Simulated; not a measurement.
**CH₃Br (triplet): one geometry, many settings at distance Br1–H2 along a hydrogen transfer = 1.523 Å**

What do other methods and options give for CH₃Br (triplet) at this geometry, and how long do they take?

Method: the settings change from run to run; program: unnamed code, Gaussian basis.

8 further runs of the same task are left out: 2 for a mislabelled method, 5 that didn't finish, 1 set aside as unsound or not needed.

### Step 1. The geometry

The geometry derives from fragments relaxed apart (PBE0/def2-TZVP) and kept rigid, so it is no stationary point. A hydrogen atom is moved between rigid fragments. No spin-orbit coupling is included. The filled d shell of Br may be among the frozen orbitals whatever the setting's name suggests; the logs give the count.

5 atoms, charge 0, spin multiplicity 3.

Atoms are counted from 1 here; the program's logs count them from 0.

Bond lengths: Br1–H2 1.523 Å, H2–C3 1.346 Å, C3–H4 1.079 Å, C3–H5 1.079 Å. Angles: Br1–H2–C3 180.0°, H2–C3–H4 112.6°, H2–C3–H5 112.6°, H4–C3–H5 134.8°.

### Step 2. HF/cc-pVDZ

in.yaml

```yaml
crystal:
  periodic: [false, false, false]
  atoms:
    - {symbol: Br, position_ang: [-0.448847, 0.000000, 0.000000]}
    - {symbol: H, position_ang: [1.074153, 0.000000, 0.000000]}
    - {symbol: C, position_ang: [2.420153, 0.000000, 0.000000]}
    - {symbol: H, position_ang: [2.834621, 0.000000, 0.996161]}
    - {symbol: H, position_ang: [2.834621, 0.000000, -0.996161]}
basis:
  gaussian: {orbitals: cc-pVDZ}
magnetization: {spin_polarized: true, initial_magnetization: 2}
hamiltonian: {xc: hf}
scf: {lower_state_search: off}
output: {forces: true, orbitals: {seedname: orbitals}}
```

The run is started by

```
> dft run in.yaml --threads 1 --pin off --events-out ev --progress --plain --max-ram 2393MiB
```

Output:

```text
Functional definition: HF
  name "HF"
  cite "Fock, Z. Phys. 61, 126 (1930) doi:10.1007/BF01340294"
  parent pbe
  exchange = exact_x
  correlation = 0
these checks for a lower state are left out or cut short: stability, starts, cluster_reference, orbital_swaps, neighbouring_geometries, increment
576 factors; integrals over basis functions are off by at most 1.3e-3 eV
mean field evaluation 1: about -71071.9027 eV, gradient 1.0e1 eV
mean field evaluation 2: about -71071.9211 eV, gradient 1.0e1 eV
mean field evaluation 4: about -71072.9611 eV, gradient 1.5e0 eV
mean field evaluation 8: about -71072.9951 eV, gradient 6.5e-2 eV
mean field -71072.99514873 eV, -2611.8843967095 hartree, gradient 6.4e-6 eV, S^2 2.047480; 0 other end points of the search recorded, 0 dependent functions left out
the calculation of the forces begins
reference -71072.99514873 eV, -2611.8843967095 hartree; 23, 21 occupied and 33, 35 virtual orbitals, 576 factors
Total energy: -71072.99514873 eV, -2611.8843967095 hartree
Atom 0 at    -0.448847     0.000000     0.000000 Å, force    -1.772029     0.000000     0.000000 eV/Å
Atom 1 at     1.074153     0.000000     0.000000 Å, force     1.483917    -0.000000    -0.000000 eV/Å
Atom 2 at     2.420153     0.000000     0.000000 Å, force    -0.195221    -0.000000     0.000000 eV/Å
Atom 3 at     2.834621     0.000000     0.996161 Å, force     0.241667    -0.000000    -0.091336 eV/Å
Atom 4 at     2.834621     0.000000    -0.996161 Å, force     0.241667    -0.000000     0.091336 eV/Å
Dipole moment:     0.503191    -0.000000    -0.000000 e Å
Checks for a lower state left out: stability, starts, cluster_reference, orbital_swaps, neighbouring_geometries, increment
```

Wall time 0.45 s (1 thread of AMD EPYC 9R45, shared host).

From the report: ⟨S²⟩ of the determinant 2.047 (pure triplet: 2.00).

### Step 3. BCCD on ROHF/cc-pVDZ

in.yaml, as its differences from that of step 2:

```diff
@@ -9,6 +9,5 @@
 basis:
-  gaussian: {orbitals: cc-pVDZ}
-magnetization: {spin_polarized: true, initial_magnetization: 2}
-hamiltonian: {xc: hf}
-scf: {lower_state_search: off}
-output: {forces: true, orbitals: {seedname: orbitals}}
+  gaussian: {orbitals: cc-pVDZ, fitting: {mean_field: def2-universal-jkfit}}
+magnetization: {spin_polarized: false, initial_magnetization: 2}
+correlation: {method: bccd, electrons: outside_noble_gas}
+scf: {lower_state_search: light}
```

Launched as before.

Output:

```text
Functional definition: HF
  name "HF"
  cite "Fock, Z. Phys. 61, 126 (1930) doi:10.1007/BF01340294"
  parent pbe
  exchange = exact_x
  correlation = 0
395 factors; integrals over basis functions are off by at most 2.5e-1 eV
mean field evaluation 1: about -71071.8652 eV, gradient 1.2e1 eV
mean field evaluation 2: about -71072.5396 eV, gradient 3.5e0 eV
mean field evaluation 4: about -71072.6181 eV, gradient 4.2e-1 eV
mean field evaluation 8: about -71071.8651 eV, gradient 1.2e1 eV
mean field evaluation 16: about -71070.3240 eV, gradient 2.8e-6 eV
mean field evaluation 32: about -71070.3240 eV, gradient 1.7e-2 eV
mean field evaluation 64: about -71070.3240 eV, gradient 2.9e-3 eV
mean field evaluation 96: about -71070.3240 eV, gradient 1.6e-3 eV
mean field -71072.62336017 eV, -2611.8707337318 hartree, gradient 2.4e-6 eV, S^2 2.000000; 6 other end points of the search recorded, 0 dependent functions left out
determinant -71072.62336017 eV, -2611.8707337318 hartree, with singles and doubles -71080.26627106 eV, -2612.1516055266 hartree
determinant -71070.32400560 eV, -2611.7862340101 hartree, with singles and doubles -71077.95424793 eV, -2612.0666402437 hartree
determinant -71070.31788799 eV, -2611.7860091920 hartree, with singles and doubles -71077.95295092 eV, -2612.0665925794 hartree
15 core orbitals not correlated: weight in the atoms' cores, before any rotation towards them, 1.000 or more for the frozen orbitals, at most 0.000 for the correlated occupied ones
reference -71072.62336017 eV, -2611.8707337318 hartree; 8, 6 occupied and 33, 35 virtual orbitals, 395 factors
second order -6.55491850 eV of doubles, -0.18260851 eV of singles
cycle   1  -7.65065995 eV  change   -7.7e-3 eV  update   8.0e-3
cycle   2  -7.64743634 eV  change    3.2e-3 eV  update   3.2e-3
cycle   3  -7.64546534 eV  change    2.0e-3 eV  update   1.8e-3
cycle   4  -7.64506851 eV  change    4.0e-4 eV  update   6.4e-4
cycle   5  -7.64530416 eV  change   -2.4e-4 eV  update   2.7e-4
cycle   6  -7.64536281 eV  change   -5.9e-5 eV  update   1.0e-4
cycle   7  -7.64537972 eV  change   -1.7e-5 eV  update   4.2e-5
cycle   8  -7.64539241 eV  change   -1.3e-5 eV  update   9.8e-6
Total energy: -71080.26875258 eV, -2612.1516967207 hartree
```

Run time: 1.7 s. Hardware: 1 thread of AMD EPYC 9R45, shared host.

From the report: correlation -7.6454 eV; largest double amplitude 0.06.

### Step 4. BCCD on ROHF/cc-pVDZ

in.yaml, as its differences from that of step 3:

```diff
@@ -9,5 +9,7 @@
 basis:
-  gaussian: {orbitals: cc-pVDZ, fitting: {mean_field: def2-universal-jkfit}}
+  gaussian: {orbitals: cc-pVDZ, point_charges: [{charge: 0.50, position_ang: [7.694, 0.519, 0.278]}]}
 magnetization: {spin_polarized: false, initial_magnetization: 2}
 correlation: {method: bccd, electrons: outside_noble_gas}
-scf: {lower_state_search: light}
+accuracy: high
+scf: {omitted_lower_state_checks: [cluster_reference]}
+output: {forces: true}
```

The command is unchanged.

Output:

```text
Functional definition: HF
  name "HF"
  cite "Fock, Z. Phys. 61, 126 (1930) doi:10.1007/BF01340294"
  parent pbe
  exchange = exact_x
  correlation = 0
these checks for a lower state are left out or cut short: cluster_reference
1127 factors; integrals over basis functions are off by at most 4.6e-9 eV
mean field evaluation 1: about -71071.7562 eV, gradient 1.2e1 eV
mean field evaluation 2: about -71071.7823 eV, gradient 1.2e1 eV
mean field evaluation 4: about -71072.5202 eV, gradient 1.4e0 eV
mean field evaluation 8: about -71072.5362 eV, gradient 1.1e-1 eV
mean field evaluation 16: about -71072.5367 eV, gradient 2.0e-8 eV
mean field -71072.53674479 eV, -2611.8675506752 hartree, gradient 2.1e-8 eV, S^2 2.000000; 2 other end points of the search recorded, 0 dependent functions left out
15 core orbitals not correlated: weight in the atoms' cores, before any rotation towards them, 1.000 or more for the frozen orbitals, at most 0.000 for the correlated occupied ones
reference -71072.53674479 eV, -2611.8675506752 hartree; 8, 6 occupied and 33, 35 virtual orbitals, 1127 factors
second order -6.57500445 eV of doubles, -0.18793681 eV of singles
cycle   1  -7.44991870 eV  change   -6.8e-1 eV  update   6.0e-2
cycle   2  -7.64487820 eV  change   -1.9e-1 eV  update   2.4e-2
cycle   3  -7.67631112 eV  change   -3.1e-2 eV  update   1.3e-2
cycle   4  -7.66836272 eV  change    7.9e-3 eV  update   6.2e-3
cycle   5  -7.66640439 eV  change    2.0e-3 eV  update   2.5e-3
cycle   6  -7.66620378 eV  change    2.0e-4 eV  update   7.9e-4
cycle   7  -7.66632462 eV  change   -1.2e-4 eV  update   2.8e-4
cycle   8  -7.66639188 eV  change   -6.7e-5 eV  update   1.2e-4
cycle   9  -7.66635909 eV  change    3.3e-5 eV  update   4.1e-5
cycle  10  -7.66635330 eV  change    5.8e-6 eV  update   1.5e-5
cycle  11  -7.66635166 eV  change    1.6e-6 eV  update   5.8e-6
cycle  12  -7.66635055 eV  change    1.1e-6 eV  update   2.5e-6
cycle  13  -7.66635008 eV  change    4.7e-7 eV  update   1.0e-6
cycle  14  -7.66634984 eV  change    2.4e-7 eV  update   3.5e-7
cycle  15  -7.66634989 eV  change   -5.7e-8 eV  update   1.5e-7
cycle  16  -7.66634994 eV  change   -4.6e-8 eV  update   8.1e-8
cycle  17  -7.66634996 eV  change   -2.0e-8 eV  update   5.6e-8
cycle  18  -7.66634997 eV  change   -8.8e-9 eV  update   4.1e-8
cycle  19  -7.66634997 eV  change    2.4e-9 eV  update   2.9e-8
cycle  20  -7.66634996 eV  change    2.6e-9 eV  update   2.0e-8
cycle  21  -7.66634943 eV  change    5.4e-7 eV  update   7.9e-8
cycle  22  -7.66634942 eV  change    1.3e-8 eV  update   2.2e-8
cycle  23  -7.66634941 eV  change    8.5e-9 eV  update   9.0e-9
cycle  24  -7.66634941 eV  change  -2.2e-10 eV  update   4.5e-9
cycle  25  -7.66634941 eV  change    1.1e-9 eV  update   2.3e-9
cycle  26  -7.66634940 eV  change   8.5e-10 eV  update  9.6e-10
the calculation of the forces begins
mean field evaluation 32: about -71072.5367 eV, gradient 2.1e-8 eV
Total energy: -71080.20309419 eV, -2612.1492838194 hartree
Atom 0 at    -0.448847     0.000000     0.000000 Å, force    -1.791524     0.001066     0.000667 eV/Å
Atom 1 at     1.074153     0.000000     0.000000 Å, force     2.024005    -0.001418     0.000167 eV/Å
Atom 2 at     2.420153     0.000000     0.000000 Å, force    -1.136352     0.008332    -0.000823 eV/Å
Atom 3 at     2.834621     0.000000     0.996161 Å, force     0.441470    -0.005579     0.398251 eV/Å
Atom 4 at     2.834621     0.000000    -0.996161 Å, force     0.444931    -0.005184    -0.398993 eV/Å
Dipole moment:     0.359830    -0.002256    -0.002158 e Å
Checks for a lower state left out: cluster_reference
```

Run time: 7 s. Hardware: 1 thread of AMD EPYC 9R45, shared host; peak memory 0.38 GiB.

From the report: correlation -7.6663 eV; largest double amplitude 0.06.

### Step 5. CCSD(T) on ROHF/cc-pVDZ

in.yaml

```yaml
crystal:
  periodic: [false, false, false]
  atoms:
    - {symbol: Br, position_ang: [-0.448847, 0.000000, 0.000000]}
    - {symbol: H, position_ang: [1.074153, 0.000000, 0.000000]}
    - {symbol: C, position_ang: [2.420153, 0.000000, 0.000000]}
    - {symbol: H, position_ang: [2.834621, 0.000000, 0.996161]}
    - {symbol: H, position_ang: [2.834621, 0.000000, -0.996161]}
basis:
  gaussian: {orbitals: cc-pVDZ}
magnetization: {spin_polarized: false, initial_magnetization: 2}
correlation: {method: ccsd_t, electrons: outside_noble_gas, diis_vectors: 12}
scf: {lower_state_search: full}
output: {forces: true}
```

Same command.

Output:

```text
Functional definition: HF
  name "HF"
  cite "Fock, Z. Phys. 61, 126 (1930) doi:10.1007/BF01340294"
  parent pbe
  exchange = exact_x
  correlation = 0
576 factors; integrals over basis functions are off by at most 1.3e-3 eV
mean field evaluation 1: about -71071.8482 eV, gradient 1.2e1 eV
mean field evaluation 2: about -71071.8651 eV, gradient 1.2e1 eV
mean field evaluation 4: about -71072.6054 eV, gradient 1.6e0 eV
mean field evaluation 8: about -71072.6229 eV, gradient 2.4e-1 eV
mean field evaluation 16: about -71071.8481 eV, gradient 1.2e1 eV
mean field evaluation 32: about -71070.3251 eV, gradient 6.0e-6 eV
mean field evaluation 64: about -71070.3005 eV, gradient 1.8e0 eV
mean field evaluation 96: about -71070.3190 eV, gradient 2.1e-3 eV
mean field evaluation 128: about -71072.6247 eV, gradient 1.3e-6 eV
mean field evaluation 160: about -71071.5872 eV, gradient 1.2e1 eV
mean field evaluation 192: about -71070.3190 eV, gradient 4.8e-3 eV
mean field evaluation 224: about -71072.5774 eV, gradient 1.5e0 eV
mean field evaluation 256: about -71072.6233 eV, gradient 1.9e-1 eV
mean field -71072.62465523 eV, -2611.8707813244 hartree, gradient 8.3e-7 eV, S^2 2.000000; 12 other end points of the search recorded, 0 dependent functions left out
mean field evaluation 288: about -71072.9951 eV, gradient 4.1e-4 eV
determinant -71072.62465523 eV, -2611.8707813244 hartree, with singles and doubles -71080.26849252 eV, -2612.1516871638 hartree
determinant -71070.32510746 eV, -2611.7862745026 hartree, with singles and doubles -71077.95644984 eV, -2612.0667211623 hartree
determinant -71070.31899311 eV, -2611.7860498043 hartree, with singles and doubles -71077.95515334 eV, -2612.0666735170 hartree
15 core orbitals not correlated: weight in the atoms' cores, before any rotation towards them, 1.000 or more for the frozen orbitals, at most 0.000 for the correlated occupied ones
reference -71072.62465523 eV, -2611.8707813244 hartree; 8, 6 occupied and 33, 35 virtual orbitals, 576 factors
second order -6.55860916 eV of doubles, -0.18258461 eV of singles
cycle   1  -7.64378152 eV  change    5.6e-5 eV  update   6.0e-4
cycle   2  -7.64382220 eV  change   -4.1e-5 eV  update   3.3e-4
cycle   3  -7.64375392 eV  change    6.8e-5 eV  update   1.8e-4
cycle   4  -7.64378364 eV  change   -3.0e-5 eV  update   5.9e-5
cycle   5  -7.64386446 eV  change   -8.1e-5 eV  update   1.7e-5
cycle   6  -7.64389002 eV  change   -2.6e-5 eV  update   4.9e-6
cycle   7  -7.64388788 eV  change    2.1e-6 eV  update   1.3e-6
perturbative correction -0.15364984 eV, -0.0056465273 hartree
the calculation of the forces begins
Total energy: -71080.42219295 eV, -2612.1573355501 hartree
Atom 0 at    -0.448847     0.000000     0.000000 Å, force    -1.803284    -0.000000    -0.000000 eV/Å
Atom 1 at     1.074153     0.000000     0.000000 Å, force     1.988880     0.000000     0.000000 eV/Å
Atom 2 at     2.420153     0.000000     0.000000 Å, force    -1.103084    -0.000000     0.000000 eV/Å
Atom 3 at     2.834621     0.000000     0.996161 Å, force     0.458744    -0.000000     0.436173 eV/Å
Atom 4 at     2.834621     0.000000    -0.996161 Å, force     0.458744     0.000000    -0.436173 eV/Å
Dipole moment:     0.435401     0.000000    -0.000000 e Å
```

It took 4.2 s on 1 thread of AMD EPYC 9R45, shared host.

From the report: correlation -7.7975 eV; T1 0.024; largest double amplitude 0.06.

### Step 6. MP2 on UHF/cc-pVDZ

in.yaml, as its differences from that of step 5:

```diff
@@ -10,5 +10,4 @@
   gaussian: {orbitals: cc-pVDZ}
-magnetization: {spin_polarized: false, initial_magnetization: 2}
-correlation: {method: ccsd_t, electrons: outside_noble_gas, diis_vectors: 12}
-scf: {lower_state_search: full}
+magnetization: {spin_polarized: true, initial_magnetization: 2}
+correlation: {method: mp2, electrons: outside_noble_gas}
 output: {forces: true}
```

Same command.

Output:

```text
Functional definition: HF
  name "HF"
  cite "Fock, Z. Phys. 61, 126 (1930) doi:10.1007/BF01340294"
  parent pbe
  exchange = exact_x
  correlation = 0
576 factors; integrals over basis functions are off by at most 1.3e-3 eV
mean field evaluation 1: about -71071.9027 eV, gradient 1.0e1 eV
mean field evaluation 2: about -71071.9211 eV, gradient 1.0e1 eV
mean field evaluation 4: about -71072.9611 eV, gradient 1.5e0 eV
mean field evaluation 8: about -71072.9951 eV, gradient 6.5e-2 eV
mean field -71072.99514873 eV, -2611.8843967095 hartree, gradient 6.4e-6 eV, S^2 2.047480; 0 other end points of the search recorded, 0 dependent functions left out
15 core orbitals not correlated: weight in the atoms' cores, before any rotation towards them, 1.000 or more for the frozen orbitals, at most 0.000 for the correlated occupied ones
reference -71072.99514873 eV, -2611.8843967095 hartree; 8, 6 occupied and 33, 35 virtual orbitals, 576 factors
second order -6.32363117 eV of doubles, -0.00000000 eV of singles
the calculation of the forces begins
mean field evaluation 16: about -71072.9951 eV, gradient 6.4e-6 eV
Total energy: -71079.31877991 eV, -2612.1167858688 hartree
Atom 0 at    -0.448847     0.000000     0.000000 Å, force    -1.546195     0.000000     0.000000 eV/Å
Atom 1 at     1.074153     0.000000     0.000000 Å, force     1.801448     0.000000    -0.000000 eV/Å
Atom 2 at     2.420153     0.000000     0.000000 Å, force    -1.021616    -0.000000     0.000000 eV/Å
Atom 3 at     2.834621     0.000000     0.996161 Å, force     0.383182    -0.000000     0.287228 eV/Å
Atom 4 at     2.834621     0.000000    -0.996161 Å, force     0.383182    -0.000000    -0.287228 eV/Å
Dipole moment:     0.468966    -0.000000     0.000000 e Å
```

It took 0.69 s on 1 thread of AMD EPYC 9R45, shared host.

From the report: ⟨S²⟩ of the determinant 2.047 (pure triplet: 2.00).

(Part 1 of 2 ends here.)
